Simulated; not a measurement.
# Na: stress in a strained cell

Aim: deform Na (equal xy, yz and zx engineering shear strains of +1 %) and compute stress, forces and field gradients with LAPW, PAW and all-electron datasets made for the crystal.

Computed with an electronic-structure code (DFT PBE, scalar-relativistic, unless a step's input says otherwise).

## (1) The structure to begin with

It takes space group Im-3m (No. 229, cubic). The conventional cell has a = 4.235 Å, b = 4.235 Å, c = 4.235 Å, α = 90.00°, β = 90.00°, γ = 90.00°. Na (site symmetry m-3m) has 8 Na at 3.67 Å in its first shell of neighbours.

As a file:

```cif
data_structure
_symmetry_space_group_name_H-M 'P 1'
_symmetry_Int_Tables_number 1
_cell_length_a 3.6676
_cell_length_b 3.6676
_cell_length_c 3.6676
_cell_angle_alpha 109.471
_cell_angle_beta 109.471
_cell_angle_gamma 109.471
_cell_volume 37.98
loop_
_atom_site_label
_atom_site_type_symbol
_atom_site_fract_x
_atom_site_fract_y
_atom_site_fract_z
_atom_site_occupancy
Na1 Na 0.00000 0.00000 0.00000 1
```

## (2) The deformed structure

Space group Im-3m before, R-3m after.

## (3) All-electron LAPW

input.yaml reads:

```yaml
crystal:
  lattice:
    - [-2.096325, 2.1175, 2.1175]
    - [2.1175, -2.096325, 2.1175]
    - [2.1175, 2.1175, -2.096325]
  atoms:
    - { symbol: Na, position: [0.0, 0.0, 0.0] }
kpoints:
  mp_grid: { grid: [11, 11, 11] }
scf:
  occupations: { method: fermi_dirac, width: 0.03 }
hamiltonian:
  xc: pbe
  pseudopotentials: { kind: all_electron, lapw: { basis_error: 0.0005 } }
output:
  forces: true
  stress: true
  eigenvalues: true
```

Run with:

```console
dft run input.yaml --threads 1 --pin off --max-ram 2048MiB --backend cpu --events-out ev --progress --plain --runs-dir out
```

The program printed (excerpt; [...] marks lines left out):

```text
LAPW: plane waves up to 4.790 Å⁻¹, error target 5.0e-4 eV per atom; small_component_spin mean_spin; Na in spheres of 1.828 Å, 9 of its electrons in bands, Dirac shells []
[...]
Pseudopotentials: kind: all_electron
Pseudopotential: Na, LAPW, valence charge 9, Koelling and Harmon's equation, gaussian nucleus
Functional definition: PBE
[...]
Crystal: 1 atoms, lattice volume = 37.975 Å³
Basis set: ecut = 87.4000107691089 eV, 79 PW (Γ), exchange–correlation at level 2
Bands: 9, of which v1, the nominal top of the filled ones, is band 5 counted from 1 (4 counted from 0)
Symmetry: 12 space group operations
Space group: R-3m (ITA 166), of the structure as read, at distance tolerance 3.4e-5 Å
k-points: 146 of 1331
[...]
SCF iter   1: F=—  HF=-4420.076090 eV  |F-HF|=—  |Δ(HF+E_count)|=         —  Δρ=2.04e-3  dr2=2.06e-3  ethr=2.29e-5  ⟨swp⟩=4.0  Hψ=10793  notcnv=0
[...]
SCF iter   6: F=-4420.075613 eV  HF=-4420.075613 eV  |F-HF|=2.05e-8  |Δ(HF+E_count)|=   1.18e-7  Δρ=1.04e-5  dr2=4.11e-8  ethr=1.27e-8  ⟨swp⟩=2.0  Hψ=3773  notcnv=0
[...]
SCF converged after 6 iterations
Free energy (F): -4420.075613 eV
[...]
E sigma→0 (E₀):  -4420.075032 eV
Entropy (-TS):   -0.001163 eV (-1.163 meV/atom)
Fermi energy:    1.509669 eV
[...]
--- Forces (eV/Å), atoms counted from 1 ---
  atom   1  Na     0.00000000    -0.00000000    -0.00000000
[...]
--- Stress (GPa, compression-positive) ---
       -0.200177      -0.069210      -0.069210
       -0.069210      -0.200177      -0.069210
       -0.069210      -0.069210      -0.200177
  P = ⅓ Tr σ = -0.2002 GPa (-2.002 kbar)
--- Band table (eV; the first three rows and the last of 146) ---
  k-point 0: bands = ["-51.5240", "-23.4298", "-23.4298", "-23.4296", "-1.7297", "13.0238", "13.0238", "13.1195", "14.0821"]
[...]
```

It took 3.8 s on 1 thread of Arm Neoverse V1, shared host; peak memory 0.22 GiB.

Read from it: pressure -0.20 GPa; no gap.

## (4) PAW on the default files

Edit input.yaml of step 3 so:

```diff
@@ -13,3 +13,3 @@
   xc: pbe
-  pseudopotentials: { kind: all_electron, lapw: { basis_error: 0.0005 } }
+  pseudopotentials: { kind: paw }
 output:
@@ -18 +18,6 @@
   eigenvalues: true
+  efg: { contact_densities: true }
+  write_density: true
+  write_potential: true
+  elf: true
+  volumetric_format: npy
```

Run with:

```console
dft run input.yaml --threads 1 --pin off --max-ram 2048MiB --backend cpu --events-out ev --progress --plain --runs-dir out
```

The program printed (excerpt; [...] marks lines left out):

```text
[...]
Pseudopotentials: kind: paw
Pseudopotential: Na, paw, valence charge 9, recommended cutoff 420 eV (normal)
[... 1 set-up line as earlier in the session ...]
[...]
Crystal: 1 atoms, lattice volume = 37.975 Å³
Basis set: ecut = 420 eV, 713 PW (Γ), exchange–correlation on 50×50×50 points (8 copies of the dense FFT grid, shifted against one another)
Bands: 9, of which v1, the nominal top of the filled ones, is band 5 counted from 1 (4 counted from 0)
[... 2 set-up lines as earlier in the session ...]
k-points: 146 of 1331
[...]
SCF iter   1: F=—  HF=-1486.418648 eV  |F-HF|=—  |Δ(HF+E_count)|=         —  Δρ=4.76e-4  dr2=4.23e-5  ethr=1.77e-3  ⟨swp⟩=5.8  Hψ=8837  notcnv=0
[...]
SCF iter   6: F=-1486.418547 eV  HF=-1486.418547 eV  |F-HF|=6.52e-10  |Δ(HF+E_count)|=   9.11e-9  Δρ=2.13e-6  dr2=9.84e-10  ethr=2.09e-10  ⟨swp⟩=5.8  Hψ=6414  notcnv=0
[...]
SCF converged after 6 iterations
Free energy (F): -1486.418547 eV
[...]
E sigma→0 (E₀):  -1486.417966 eV
Entropy (-TS):   -0.001163 eV (-1.163 meV/atom)
Fermi energy:    1.652335 eV
[...]
--- Forces (eV/Å), atoms counted from 1 ---
  atom   1  Na     0.00000000    -0.00000000     0.00000000
[...]
--- Stress (GPa, compression-positive) ---
       -0.210038      -0.069205      -0.069205
       -0.069205      -0.210038      -0.069205
       -0.069205      -0.069205      -0.210038
  P = ⅓ Tr σ = -0.2100 GPa (-2.100 kbar)
--- PAW observables at the nuclei: V_zz in 10²¹ V/m², potentials from the cell's mean, atoms counted from 1 ---
  atom   1  Na V_zz =    -0.007923   η = 0.0000   by run symmetry: allowed
            electrostatic potential = -971.396519 V   contact ρ = 5906.757779 e/Å³
--- Band table (eV; the first three rows and the last of 146) ---
  k-point 0: bands = ["-51.3773", "-23.2824", "-23.2824", "-23.2821", "-1.5864", "13.1666", "13.1666", "13.2622", "14.2259"]
[...]
```

It took 3.7 s on 1 thread of Arm Neoverse V1, shared host; peak memory 0.33 GiB.

This run gives: pressure -0.21 GPa; no gap.

The fields are shown in the conventional cell of this run's space group, carried over from its grid by interpolation.

Density in a lattice plane of the grid's cell (edges 5.96 and 3.70 Å, at 0.000 of the third edge), which holds Na.

Ten even steps from '0' (0.03 e/Å³) to '9' (20.73 e/Å³):
```
641000000000000000000014
100000000000000000000000
000000000000000000000000
000000000000000000000000
000000000000000000000000
000000000000000000000000
000000000000000000000000
000000000000000000000000
000000000000000000000000
100000000000000000000000
641000000000000000000014
972000000000000000000027
```
Columns run along the first of these edges and rows up along the second, over one cell in 24 and 12 even steps from the bottom left corner. Atoms in the plane (fractional): Na at (0.00, 0.00).

ELF in the same plane.

Values, 8 rows by 12 columns:
```
0.57 0.51 0.03 0.22 0.52 0.51 0.48 0.51 0.52 0.22 0.03 0.51
0.13 0.04 0.05 0.40 0.52 0.46 0.41 0.46 0.52 0.40 0.05 0.04
0.08 0.14 0.36 0.52 0.52 0.44 0.38 0.44 0.52 0.52 0.36 0.14
0.41 0.45 0.52 0.55 0.52 0.45 0.40 0.45 0.52 0.55 0.52 0.45
0.08 0.14 0.36 0.52 0.52 0.44 0.38 0.44 0.52 0.52 0.36 0.14
0.13 0.04 0.05 0.40 0.52 0.46 0.41 0.46 0.52 0.40 0.05 0.04
0.57 0.51 0.03 0.22 0.52 0.51 0.48 0.51 0.52 0.22 0.03 0.51
0.15 0.58 0.07 0.15 0.52 0.53 0.52 0.53 0.52 0.15 0.07 0.58
```
Columns run along the first of these edges and rows up along the second, over one cell in 12 and 8 even steps from the bottom left corner. Atoms in the plane (fractional): Na at (0.00, 0.00).

Both are smooth fields of the valence electrons: close to the nuclei they are not physical.

Maxima of ELF outside the ion cores: 0.55 between the atoms, 2.3 Å from Na.

## (5) All-electron PAW on datasets made for the crystal

Edit input.yaml of step 4 so:

```diff
@@ -13,3 +13,3 @@
   xc: pbe
-  pseudopotentials: { kind: paw }
+  pseudopotentials: { kind: all_electron, datasets: crystal }
 output:
@@ -19,5 +19 @@
   efg: { contact_densities: true }
-  write_density: true
-  write_potential: true
-  elf: true
-  volumetric_format: npy
```

Run with:

```console
dft run input.yaml --threads 1 --pin off --max-ram 2048MiB --backend cpu --events-out ev --progress --plain --runs-dir out
```

The program printed (excerpt; [...] marks lines left out):

```text
[...]
[... 1 set-up line as earlier in the session ...]
Pseudopotential: Na, paw, valence charge 9, recommended cutoff 160 eV (normal), Koelling and Harmon's equation, gaussian nucleus
[... 1 set-up line as earlier in the session ...]
[...]
Crystal: 1 atoms, lattice volume = 37.975 Å³
Basis set: ecut = 160 eV, 177 PW (Γ), exchange–correlation on 32×32×32 points (8 copies of the dense FFT grid, shifted against one another)
Bands: 9, of which v1, the nominal top of the filled ones, is band 5 counted from 1 (4 counted from 0)
[... 2 set-up lines as earlier in the session ...]
k-points: 146 of 1331
[...]
SCF iter   1: F=—  HF=-4420.081231 eV  |F-HF|=—  |Δ(HF+E_count)|=         —  Δρ=3.52e-3  dr2=9.64e-3  ethr=1.08e-4  ⟨swp⟩=3.9  Hψ=8904  notcnv=0
[...]
In the spheres:  the bands' charges fall short by 4.2e-6 e at most (sound up to 1e-3)
Fermi energy:    1.509775 eV
[...]
  The terms above E_closure are by the made datasets' own strengths, without shells solved beside the bands.
--- Forces (eV/Å), atoms counted from 1 ---
  atom   1  Na     0.00000000     0.00000000     0.00000000
[...]
--- Stress (GPa, compression-positive) ---
       -0.200997      -0.069264      -0.069264
       -0.069264      -0.200997      -0.069264
       -0.069264      -0.069264      -0.200997
  P = ⅓ Tr σ = -0.2010 GPa (-2.010 kbar)
--- PAW observables at the nuclei: V_zz in 10²¹ V/m², potentials from the cell's mean, atoms counted from 1 ---
  atom   1  Na V_zz =    -0.009370   η = 0.0000   by run symmetry: allowed
            electrostatic potential = -971.362359 V   contact ρ = 5909.597908 e/Å³
--- Band table (eV; the first three rows and the last of 146) ---
  k-point 0: bands = ["-51.5245", "-23.4303", "-23.4303", "-23.4301", "-1.7296", "13.0236", "13.0236"]
[...]
```

It took 6.4 s on 1 thread of Arm Neoverse V1, shared host; peak memory 0.29 GiB.

Result: pressure -0.20 GPa; no gap.

## (6) Stress and forces compared

Stress (GPa, compression positive):

```
          method     xx     yy     zz     yz     xz     xy
            LAPW  -0.20  -0.20  -0.20  -0.07  -0.07  -0.07
             PAW  -0.21  -0.21  -0.21  -0.07  -0.07  -0.07
crystal datasets  -0.20  -0.20  -0.20  -0.07  -0.07  -0.07
```

```
          method  pressure (GPa)  Vzz Na (10²¹ V/m²)  SCF cycles, by the record's count   time
            LAPW           -0.20                   –                                  6  3.8 s
             PAW           -0.21               -0.01                                  6  3.7 s
crystal datasets           -0.20               -0.01                                 10  6.4 s
```

## (7) Summary of results

| quantity | value |
| --- | --- |
| pressure | LAPW -0.20, PAW -0.21, crystal datasets -0.20 GPa |
| largest shear or deviatoric stress (LAPW) | 0.07 GPa |

**Reading.** The largest part of the stress beyond the pressure is 0.07 GPa in size. No run of the undeformed cell stands beside it, so pressure and stress hold what the given cell had before the change, as far as its symmetry allows. PAW: stress within 0.01 GPa of LAPW. Crystal datasets: stress within 0.01 GPa of LAPW.
